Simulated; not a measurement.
# C8H18F2Ge: single points with varied inputs

Aim: run C8H18F2Ge under a spread of inputs, and see what each costs and gives.

Computed with an electronic-structure code, Gaussian basis. Level: the settings change from run to run.

### 1 The molecule

An earlier PBE0-D4 in a triple-zeta def2 set relaxation fixed the geometry.

SMILES `CC(C)[CH2][Ge]([F])([F])[CH2]C(C)C`, 29 atoms, charge 0, spin multiplicity 1.

Atoms are counted from 1 here; the program's logs count them from 0.

Bond lengths: C1–C2 1.523 Å, C1–H12 1.093 Å, C1–H13 1.093 Å, C1–H14 1.095 Å, C2–C3 1.522 Å, C2–C4 1.530 Å, C2–H15 1.096 Å, C3–H16 1.092 Å, C3–H17 1.092 Å, C3–H18 1.095 Å, C4–Ge5 1.941 Å, C4–H19 1.096 Å, C4–H20 1.096 Å, Ge5–F6 1.742 Å, Ge5–F7 1.741 Å, Ge5–C8 1.939 Å, C8–C9 1.529 Å, C8–H21 1.095 Å and more. Angles: C2–C1–H12 111.5°, C2–C1–H13 111.0°, C2–C1–H14 110.7°, H12–C1–H13 107.9°, H12–C1–H14 107.8°, H13–C1–H14 107.7°, C1–C2–C3 110.8°, C1–C2–C4 110.0°, C1–C2–H15 108.1°, C3–C2–C4 111.8°, C3–C2–H15 108.0°, C4–C2–H15 107.9°, C2–C3–H16 110.6°, C2–C3–H17 112.2°, C2–C3–H18 110.7°, H16–C3–H17 107.8°, H16–C3–H18 107.8°, H17–C3–H18 107.6° and more.

### 2 r2SCANh/aug-cc-pVDZ

Options: atoms shaken by 0.08 Å, the search for lower states set to light.

The input, in.yaml:

```yaml
crystal:
  periodic: [false, false, false]
  atoms:
    - {symbol: C, position_ang: [-3.101653, -1.946206, 1.776086]}
    - {symbol: C, position_ang: [-1.541919, -1.155422, 1.854147]}
    - {symbol: C, position_ang: [-1.870923, 0.097079, 2.801278]}
    - {symbol: C, position_ang: [-0.873061, -0.632814, 0.649975]}
    - {symbol: Ge, position_ang: [0.668868, 0.090232, 0.875900]}
    - {symbol: F, position_ang: [0.681926, 1.655505, 1.542990]}
    - {symbol: F, position_ang: [1.673837, -0.735418, 2.077739]}
    - {symbol: C, position_ang: [2.098248, 0.131213, -0.593098]}
    - {symbol: C, position_ang: [1.626022, 0.501277, -1.976452]}
    - {symbol: C, position_ang: [0.720936, 1.985554, -1.889193]}
    - {symbol: C, position_ang: [2.386239, 0.254714, -3.128844]}
    - {symbol: H, position_ang: [-2.761083, -2.754170, 1.019327]}
    - {symbol: H, position_ang: [-3.461268, -2.295705, 2.439208]}
    - {symbol: H, position_ang: [-3.674553, -1.099658, 1.059358]}
    - {symbol: H, position_ang: [-0.831534, -1.650585, 2.377230]}
    - {symbol: H, position_ang: [-2.357314, -0.244466, 3.734315]}
    - {symbol: H, position_ang: [-0.974505, 0.511324, 3.132197]}
    - {symbol: H, position_ang: [-2.499355, 0.734931, 2.229166]}
    - {symbol: H, position_ang: [-0.739120, -1.289907, 0.010553]}
    - {symbol: H, position_ang: [-1.723096, 0.124621, -0.011560]}
    - {symbol: H, position_ang: [2.439826, -0.813258, -0.621679]}
    - {symbol: H, position_ang: [2.634470, 0.836496, -0.442071]}
    - {symbol: H, position_ang: [0.659794, -0.237792, -2.185076]}
    - {symbol: H, position_ang: [0.215755, 1.981139, -1.147373]}
    - {symbol: H, position_ang: [0.357833, 2.104645, -2.916989]}
    - {symbol: H, position_ang: [1.503352, 2.530809, -1.830828]}
    - {symbol: H, position_ang: [3.333088, 0.986456, -2.894364]}
    - {symbol: H, position_ang: [1.986560, 0.619611, -4.316382]}
    - {symbol: H, position_ang: [2.974514, -0.769291, -3.135740]}
basis:
  gaussian: {orbitals: aug-cc-pVDZ}
hamiltonian: {xc: {name: r2SCANh}}
scf: {lower_state_search: light}
```

Command:

```bash
> dft run in.yaml --threads 11 --pin off --events-out ev --progress --plain --max-ram 174080MiB --backend cuda --devices 0, --max-vram 75GiB
```

The program printed:

```text
Functional definition: r2SCANh
  name "r2SCANh"
  cite "Bursch, Neugebauer, Ehlert & Grimme, J. Chem. Phys. 156, 134105 (2022) doi:10.1063/5.0086040"
  cite "Furness, Kaplan, Ning, Perdew & Sun, J. Phys. Chem. Lett. 11, 8208 (2020) doi:10.1021/acs.jpclett.0c02405"
  cite "Furness, Kaplan, Ning, Perdew & Sun, J. Phys. Chem. Lett. 11, 9248 (2020) doi:10.1021/acs.jpclett.0c03077"
  parent r2scan
  parameter a = 0.1
  parameter k0 = 0.174
  parameter k1 = 0.065
  parameter a1 = 4.9479
  exchange = (1 - a)*r2scan_x(k0 = k0, k1 = k1, a1 = a1) + a*exact_x
  correlation = r2scan_c
3854 factors; their error is unknown
mean field evaluation 1: about -70492.3538 eV, gradient 1.2e2 eV
mean field evaluation 2: about -70467.8366 eV, gradient 1.5e2 eV
mean field evaluation 4: about -70525.7385 eV, gradient 1.1e1 eV
mean field evaluation 8: about -70526.0658 eV, gradient 3.2e-1 eV
mean field evaluation 16: about -70526.0813 eV, gradient 1.1e-3 eV
mean field -70526.08130132 eV, -2591.7856835285 hartree, gradient 4.6e-5 eV, S^2 0.000000; 0 other end points of the search recorded, 0 dependent functions left out
reference -70526.08137305 eV, -2591.7856861648 hartree; 58, 58 occupied and 370, 370 virtual orbitals, 3854 factors
Total energy: -70526.08137305 eV, -2591.7856861648 hartree
```

Run time: 7 s. Hardware: 1 × H100 with 11 threads of AMD EPYC 7R13, shared host.

### 3 r2SCANh/def2-mTZVP

This run has atoms shaken by 0.15 Å, high accuracy.

The input, in.yaml:

```yaml
crystal:
  periodic: [false, false, false]
  atoms:
    - {symbol: C, position_ang: [-2.979336, -2.143504, 1.636554]}
    - {symbol: C, position_ang: [-1.666355, -1.174406, 1.791770]}
    - {symbol: C, position_ang: [-1.881204, 0.510281, 2.519326]}
    - {symbol: C, position_ang: [-0.886960, -0.600239, 0.601566]}
    - {symbol: Ge, position_ang: [1.005908, 0.242439, 0.650197]}
    - {symbol: F, position_ang: [0.941228, 1.735160, 1.138423]}
    - {symbol: F, position_ang: [1.494590, -1.047282, 1.887422]}
    - {symbol: C, position_ang: [2.100119, 0.221642, -0.605801]}
    - {symbol: C, position_ang: [1.274063, 0.271061, -1.941659]}
    - {symbol: C, position_ang: [0.840563, 1.810160, -2.045499]}
    - {symbol: C, position_ang: [2.525879, 0.556754, -3.063113]}
    - {symbol: H, position_ang: [-2.644704, -2.787651, 1.190884]}
    - {symbol: H, position_ang: [-3.468668, -2.261024, 2.469312]}
    - {symbol: H, position_ang: [-3.331876, -0.852215, 1.253783]}
    - {symbol: H, position_ang: [-0.884379, -1.440741, 2.461809]}
    - {symbol: H, position_ang: [-2.144915, -0.294650, 3.549891]}
    - {symbol: H, position_ang: [-0.804138, 0.567093, 3.068685]}
    - {symbol: H, position_ang: [-2.538634, 1.240303, 2.338110]}
    - {symbol: H, position_ang: [-0.894573, -1.619012, 0.167866]}
    - {symbol: H, position_ang: [-1.604422, 0.084339, -0.027901]}
    - {symbol: H, position_ang: [2.647831, -0.921428, -0.788552]}
    - {symbol: H, position_ang: [2.619732, 0.928389, -0.733961]}
    - {symbol: H, position_ang: [0.658009, -0.350719, -2.222615]}
    - {symbol: H, position_ang: [-0.160443, 1.691327, -1.196029]}
    - {symbol: H, position_ang: [0.457030, 2.436991, -3.013753]}
    - {symbol: H, position_ang: [1.662812, 2.729066, -1.755793]}
    - {symbol: H, position_ang: [3.239050, 1.214052, -2.969459]}
    - {symbol: H, position_ang: [2.078033, 0.687555, -3.821658]}
    - {symbol: H, position_ang: [2.990557, -0.774027, -3.064453]}
basis:
  gaussian: {orbitals: def2-mTZVP}
hamiltonian: {xc: {name: r2SCANh}}
accuracy: high
output: {forces: true}
```

Same command.

The program printed:

```text
Functional definition: r2SCANh
  name "r2SCANh"
  cite "Bursch, Neugebauer, Ehlert & Grimme, J. Chem. Phys. 156, 134105 (2022) doi:10.1063/5.0086040"
  cite "Furness, Kaplan, Ning, Perdew & Sun, J. Phys. Chem. Lett. 11, 8208 (2020) doi:10.1021/acs.jpclett.0c02405"
  cite "Furness, Kaplan, Ning, Perdew & Sun, J. Phys. Chem. Lett. 11, 9248 (2020) doi:10.1021/acs.jpclett.0c03077"
  parent r2scan
  parameter a = 0.1
  parameter k0 = 0.174
  parameter k1 = 0.065
  parameter a1 = 4.9479
  exchange = (1 - a)*r2scan_x(k0 = k0, k1 = k1, a1 = a1) + a*exact_x
  correlation = r2scan_c
6130 factors; integrals over basis functions are off by at most 1.7e-7 eV
mean field evaluation 1: about -70493.6405 eV, gradient 1.1e2 eV
mean field evaluation 2: about -70470.9329 eV, gradient 1.5e2 eV
mean field evaluation 4: about -70521.7947 eV, gradient 9.1e0 eV
mean field evaluation 8: about -70522.1801 eV, gradient 8.7e-1 eV
mean field evaluation 16: about -70522.1816 eV, gradient 2.9e-4 eV
mean field -70522.18161270 eV, -2591.6423726153 hartree, gradient 6.4e-8 eV, S^2 0.000000; 0 other end points of the search recorded, 0 dependent functions left out
the calculation of the forces begins
reference -70522.18161397 eV, -2591.6423726617 hartree; 58, 58 occupied and 222, 222 virtual orbitals, 6130 factors
Total energy: -70522.18161397 eV, -2591.6423726617 hartree
Atom 0 at    -2.979336    -2.143504     1.636554 Å, force    -1.429614    20.192996     3.721417 eV/Å
Atom 1 at    -1.666355    -1.174406     1.791770 Å, force     0.767995     5.356390     2.005864 eV/Å
Atom 2 at    -1.881204     0.510281     2.519326 Å, force     4.595180   -10.236892     6.798054 eV/Å
Atom 3 at    -0.886960    -0.600239     0.601566 Å, force    -1.697020    -1.255120    -2.730160 eV/Å
Atom 4 at     1.005908     0.242439     0.650197 Å, force    -6.632346    -9.260510     5.890043 eV/Å
Atom 5 at     0.941228     1.735160     1.138423 Å, force    -0.327293     6.744288     2.947020 eV/Å
Atom 6 at     1.494590    -1.047282     1.887422 Å, force     0.153528     1.547052    -0.614844 eV/Å
Atom 7 at     2.100119     0.221642    -0.605801 Å, force    -2.448859   -14.406654    -6.535951 eV/Å
Atom 8 at     1.274063     0.271061    -1.941659 Å, force    11.333144    12.490549     0.118138 eV/Å
Atom 9 at     0.840563     1.810160    -2.045499 Å, force    -3.404579     2.391791     2.040186 eV/Å
Atom 10 at     2.525879     0.556754    -3.063113 Å, force     0.692359   -12.184500     9.631038 eV/Å
Atom 11 at    -2.644704    -2.787651     1.190884 Å, force     5.028900   -12.642885    -9.682183 eV/Å
Atom 12 at    -3.468668    -2.261024     2.469312 Å, force    -2.243225    -0.865291     4.608660 eV/Å
Atom 13 at    -3.331876    -0.852215     1.253783 Å, force    -0.812545    -4.680981    -0.370725 eV/Å
Atom 14 at    -0.884379    -1.440741     2.461809 Å, force     0.386601    -1.063338     0.826046 eV/Å
Atom 15 at    -2.144915    -0.294650     3.549891 Å, force    -0.835660     3.375483    -1.843810 eV/Å
Atom 16 at    -0.804138     0.567093     3.068685 Å, force    -2.321238     1.247348    -2.193787 eV/Å
Atom 17 at    -2.538634     1.240303     2.338110 Å, force    -2.378146     2.696724    -0.797638 eV/Å
Atom 18 at    -0.894573    -1.619012     0.167866 Å, force     1.306405     0.558113    -2.046073 eV/Å
Atom 19 at    -1.604422     0.084339    -0.027901 Å, force     1.234080    -1.387012     0.832864 eV/Å
Atom 20 at     2.647831    -0.921428    -0.788552 Å, force    -0.987992     3.466879     1.123972 eV/Å
Atom 21 at     2.619732     0.928389    -0.733961 Å, force     8.016774     9.417938    -1.047067 eV/Å
Atom 22 at     0.658009    -0.350719    -2.222615 Å, force    -6.238732    -6.458050    -2.679101 eV/Å
Atom 23 at    -0.160443     1.691327    -1.196029 Å, force     2.488473     1.913956    -2.390180 eV/Å
Atom 24 at     0.457030     2.436991    -3.013753 Å, force     0.320654    -2.700660     1.775171 eV/Å
Atom 25 at     1.662812     2.729066    -1.755793 Å, force    -2.004406    -3.259107     0.235127 eV/Å
Atom 26 at     3.239050     1.214052    -2.969459 Å, force     3.798045     3.388340     1.783660 eV/Å
Atom 27 at     2.078033     0.687555    -3.821658 Å, force    -5.776885     1.407952   -10.767974 eV/Å
Atom 28 at     2.990557    -0.774027    -3.064453 Å, force    -0.583599     4.205200    -0.637765 eV/Å
Dipole moment:     0.090848     0.151334    -0.799416 e Å
```

It took 9.5 s on 1 × H100 with 11 threads of AMD EPYC 7R13, shared host.

Largest force 20.583 eV/Å, dipole 3.93 D.

### 4 B97M-V/def2-SVPD

Options: multiplicity 3, finite nuclei, relativity set to none.

The input, in.yaml:

```yaml
crystal:
  periodic: [false, false, false]
  atoms:
    - {symbol: C, position_ang: [-2.904967, -1.827569, 1.608246]}
    - {symbol: C, position_ang: [-1.610923, -1.085197, 1.912857]}
    - {symbol: C, position_ang: [-1.867527, 0.090249, 2.844600]}
    - {symbol: C, position_ang: [-0.942412, -0.641374, 0.610262]}
    - {symbol: Ge, position_ang: [0.828022, 0.126641, 0.815394]}
    - {symbol: F, position_ang: [0.678935, 1.754262, 1.419060]}
    - {symbol: F, position_ang: [1.612644, -0.698427, 2.132669]}
    - {symbol: C, position_ang: [2.062027, 0.134431, -0.680281]}
    - {symbol: C, position_ang: [1.429235, 0.487533, -2.026779]}
    - {symbol: C, position_ang: [0.843152, 1.892571, -2.021832]}
    - {symbol: C, position_ang: [2.448834, 0.332948, -3.146954]}
    - {symbol: H, position_ang: [-2.728574, -2.694758, 0.966612]}
    - {symbol: H, position_ang: [-3.379939, -2.180228, 2.527275]}
    - {symbol: H, position_ang: [-3.616257, -1.171346, 1.096544]}
    - {symbol: H, position_ang: [-0.931359, -1.778526, 2.421542]}
    - {symbol: H, position_ang: [-2.351118, -0.246136, 3.764622]}
    - {symbol: H, position_ang: [-0.945441, 0.605928, 3.120500]}
    - {symbol: H, position_ang: [-2.526767, 0.823557, 2.369305]}
    - {symbol: H, position_ang: [-0.836828, -1.490151, -0.074299]}
    - {symbol: H, position_ang: [-1.562597, 0.100166, 0.093693]}
    - {symbol: H, position_ang: [2.515986, -0.861078, -0.711606]}
    - {symbol: H, position_ang: [2.861749, 0.840160, -0.432553]}
    - {symbol: H, position_ang: [0.612724, -0.221041, -2.220210]}
    - {symbol: H, position_ang: [0.076480, 2.022866, -1.252993]}
    - {symbol: H, position_ang: [0.389933, 2.129752, -2.987071]}
    - {symbol: H, position_ang: [1.623341, 2.633963, -1.825625]}
    - {symbol: H, position_ang: [3.286387, 1.021949, -3.000933]}
    - {symbol: H, position_ang: [2.002202, 0.552200, -4.120168]}
    - {symbol: H, position_ang: [2.853357, -0.681546, -3.181375]}
basis:
  gaussian: {orbitals: def2-SVPD, nuclear_model: gaussian}
magnetization: {spin_polarized: true, initial_magnetization: 2}
hamiltonian: {xc: {name: B97M-V}, pseudopotentials: {relativity: none}}
output: {forces: true}
```

Launched as before.

The program printed:

```text
Functional definition: B97M-V
  name "B97M-V"
  cite "Mardirossian & Head-Gordon, J. Chem. Phys. 142, 074111 (2015) doi:10.1063/1.4907719"
  cite "Becke, J. Chem. Phys. 107, 8554 (1997) doi:10.1063/1.475007"
  cite "Vydrov & Van Voorhis, J. Chem. Phys. 133, 244103 (2010) doi:10.1063/1.3521275"
  # Of w^i u^j: cxij and so on, Table III.
  parameter cx00 = 1.000
  parameter cx01 = 1.308
  parameter cx02 = 1.901
  parameter cx10 = 0.416
  parameter cx11 = 3.070
  parameter css00 = 1.000
  parameter css02 = -1.855
  parameter css10 = -5.668
  parameter css32 = -20.497
  parameter css42 = -20.364
  parameter cos00 = 1.000
  parameter cos01 = 1.573
  parameter cos03 = -6.298
  parameter cos10 = 2.535
  parameter cos32 = -6.427
  parameter b = 6.0
  parameter c = 0.01
  gx(w, u) = cx00 + cx01*u + cx02*u^2 + (cx10 + cx11*u)*w
  gss(w, u) = css00 + css02*u^2 + css10*w + (css32*w^3 + css42*w^4)*u^2
  gos(w, u) = cos00 + cos01*u + cos03*u^3 + cos10*w + cos32*w^3*u^2
  exchange = spin_sum(e_x_unif_s*gx(b97_w, b97_u_x))
  correlation = spin_sum(e_c_pw_mod_same_spin*gss(b97_w, b97_u_same))
      + integral(e_c_pw_mod_opposite_spin*gos(b97_w_opposite, b97_u_opposite)) + vv10(b, c)
3283 factors; their error is unknown
mean field evaluation 1: about -70487.7291 eV, gradient 6.7e1 eV
mean field evaluation 2: about -70457.8443 eV, gradient 1.1e2 eV
mean field evaluation 4: about -70507.9076 eV, gradient 1.4e1 eV
mean field evaluation 8: about -70509.1814 eV, gradient 6.1e-1 eV
mean field evaluation 16: about -70509.0214 eV, gradient 7.3e-2 eV
mean field evaluation 32: about -70505.6815 eV, gradient 1.4e1 eV
mean field evaluation 64: about -70506.7865 eV, gradient 4.3e0 eV
mean field -70509.02141095 eV, -2591.1587441210 hartree, gradient 3.9e-5 eV, S^2 2.003041; 6 other end points of the search recorded, 0 dependent functions left out
the calculation of the forces begins
reference -70509.02153430 eV, -2591.1587486542 hartree; 59, 57 occupied and 329, 331 virtual orbitals, 3283 factors
Total energy: -70509.02153430 eV, -2591.1587486542 hartree
Atom 0 at    -2.904967    -1.827569     1.608246 Å, force    -0.343136    -0.201238    -0.915507 eV/Å
Atom 1 at    -1.610923    -1.085197     1.912857 Å, force     1.193969     0.984471     0.745898 eV/Å
Atom 2 at    -1.867527     0.090249     2.844600 Å, force    -0.226205    -0.104539    -0.094538 eV/Å
Atom 3 at    -0.942412    -0.641374     0.610262 Å, force    -3.049387    -1.514982    -0.341607 eV/Å
Atom 4 at     0.828022     0.126641     0.815394 Å, force     0.483801     0.390903     1.655476 eV/Å
Atom 5 at     0.678935     1.754262     1.419060 Å, force    -0.118269     0.620253     0.096018 eV/Å
Atom 6 at     1.612644    -0.698427     2.132669 Å, force     0.344189    -0.313527     0.417192 eV/Å
Atom 7 at     2.062027     0.134431    -0.680281 Å, force     1.318651     0.001391    -3.206043 eV/Å
Atom 8 at     1.429235     0.487533    -2.026779 Å, force    -0.636502     0.520991     0.934711 eV/Å
Atom 9 at     0.843152     1.892571    -2.021832 Å, force     0.216224    -0.007252    -0.130753 eV/Å
Atom 10 at     2.448834     0.332948    -3.146954 Å, force     0.705654    -0.265858     0.045810 eV/Å
Atom 11 at    -2.728574    -2.694758     0.966612 Å, force     0.011409    -0.036052    -0.053560 eV/Å
Atom 12 at    -3.379939    -2.180228     2.527275 Å, force     0.167837     0.066324     0.345947 eV/Å
Atom 13 at    -3.616257    -1.171346     1.096544 Å, force    -0.003398     0.001333    -0.023185 eV/Å
Atom 14 at    -0.931359    -1.778526     2.421542 Å, force     0.004828    -0.194959     0.039066 eV/Å
Atom 15 at    -2.351118    -0.246136     3.764622 Å, force    -0.014411    -0.045964     0.096762 eV/Å
Atom 16 at    -0.945441     0.605928     3.120500 Å, force     0.171101     0.023626     0.040207 eV/Å
Atom 17 at    -2.526767     0.823557     2.369305 Å, force    -0.004747     0.063956    -0.025822 eV/Å
Atom 18 at    -0.836828    -1.490151    -0.074299 Å, force     0.429890    -0.197521    -0.265307 eV/Å
Atom 19 at    -1.562597     0.100166     0.093693 Å, force     0.164211     0.512746    -0.199094 eV/Å
Atom 20 at     2.515986    -0.861078    -0.711606 Å, force    -0.198399    -0.461296     0.318171 eV/Å
Atom 21 at     2.861749     0.840160    -0.432553 Å, force    -0.111881     0.366085     0.608057 eV/Å
Atom 22 at     0.612724    -0.221041    -2.220210 Å, force    -0.080515    -0.237521    -0.115971 eV/Å
Atom 23 at     0.076480     2.022866    -1.252993 Å, force    -0.131596    -0.022025     0.119987 eV/Å
Atom 24 at     0.389933     2.129752    -2.987071 Å, force    -0.063453    -0.018238    -0.106395 eV/Å
Atom 25 at     1.623341     2.633963    -1.825625 Å, force     0.032718     0.071814     0.040774 eV/Å
Atom 26 at     3.286387     1.021949    -3.000933 Å, force     0.022300     0.016458     0.012349 eV/Å
Atom 27 at     2.002202     0.552200    -4.120168 Å, force    -0.317452     0.075694    -0.042281 eV/Å
Atom 28 at     2.853357    -0.681546    -3.181375 Å, force     0.032571    -0.095070     0.003639 eV/Å
Dipole moment:    -0.344586    -0.139428    -0.469481 e Å
```

Wall time 16 s (1 × H100 with 11 threads of AMD EPYC 7R13, shared host).

Largest force 3.467 eV/Å, dipole 2.88 D, ⟨S²⟩ 2.003.

### 5 BLYP/cc-pVDZ

Options: multiplicity 3.

in.yaml, as its differences from that of step 4:

```diff
@@ -33,5 +33,4 @@
 basis:
-  gaussian: {orbitals: def2-SVPD, nuclear_model: gaussian}
+  gaussian: {orbitals: cc-pVDZ}
 magnetization: {spin_polarized: true, initial_magnetization: 2}
-hamiltonian: {xc: {name: B97M-V}, pseudopotentials: {relativity: none}}
-output: {forces: true}
+hamiltonian: {xc: {name: BLYP}}
```

Command:

```bash
> dft run in.yaml --threads 11 --pin off --events-out ev --progress --plain --max-ram 174080MiB --backend cpu
```

The program printed:

```text
Functional definition: BLYP
  name "BLYP"
  cite "Becke, Phys. Rev. A 38, 3098 (1988) doi:10.1103/PhysRevA.38.3098"
  cite "Lee, Yang & Parr, Phys. Rev. B 37, 785 (1988) doi:10.1103/PhysRevB.37.785"
  parameter beta = 0.0042
  parameter a = 0.04918
  parameter b = 0.132
  parameter c = 0.2533
  parameter d = 0.349
  exchange = b88_x(beta = beta)
  correlation = lyp_c(a = a, b = b, c = c, d = d)
3131 factors; their error is unknown
mean field evaluation 1: about -70500.7668 eV, gradient 7.9e1 eV
mean field evaluation 2: about -70435.6638 eV, gradient 1.3e2 eV
mean field evaluation 4: about -70530.1732 eV, gradient 2.4e1 eV
mean field evaluation 8: about -70532.6667 eV, gradient 2.0e0 eV
mean field evaluation 16: about -70532.5918 eV, gradient 1.6e-2 eV
mean field evaluation 32: about -70529.0916 eV, gradient 1.4e1 eV
mean field evaluation 64: about -70530.2354 eV, gradient 3.1e0 eV
mean field evaluation 96: about -70532.5583 eV, gradient 1.9e0 eV
mean field -70532.59175599 eV, -2592.0249383247 hartree, gradient 1.1e-5 eV, S^2 2.002369; 6 other end points of the search recorded, 0 dependent functions left out
reference -70532.59224333 eV, -2592.0249562343 hartree; 59, 57 occupied and 198, 200 virtual orbitals, 3131 factors
Total energy: -70532.59224333 eV, -2592.0249562343 hartree
```

Wall time 13 s (11 threads of AMD EPYC 7R13, shared host).

⟨S²⟩ 2.002.

(Part 1 of 2 ends here.)
